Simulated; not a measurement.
Input of a run:

The input input.yaml:

```yaml
crystal:
  lattice:
    - [3.0276, 0.0, 0.0]
    - [0.0, 3.0276, 0.0]
    - [0.0, 0.0, 3.631]
  atoms:
    - { symbol: Cd, position: [0.0, 0.0, 0.0] }
    - { symbol: Pd, position: [0.5, 0.5, 0.5] }
kpoints:
  mp_grid: { grid: [9, 9, 7] }
scf:
  occupations: { method: fermi_dirac, width: 0.05 }
hamiltonian:
  xc: pbe
  pseudopotentials: { kind: all_electron, lapw: { basis_error: 0.001 } }
output:
  forces: true
  stress: true
  eigenvalues: true
  populations: true
```

Potentials or basis: all-electron LAPW, scalar-relativistic.

Command:

```console
$ dft run input.yaml --threads 1 --pin off --max-ram 3072MiB --backend cpu --events-out ev --progress --plain --runs-dir out
```

Question: Predict the pressure.

Answer: 6.2 GPa.

Question: Predict the band gap on the k mesh.

Answer: None (metal or under the smearing width).

Stress tensor (GPa, compression positive):
```
5.77 0.00 0.00
0.00 5.77 0.00
0.00 0.00 6.94
```

Cost: the PBE single point behind this (2 atoms in its input) took 36 s on one thread of Intel Xeon at 2.5 GHz (Skylake/Cascade Lake), with a peak memory of 0.43 GiB. The host was shared, and the program was a development build.
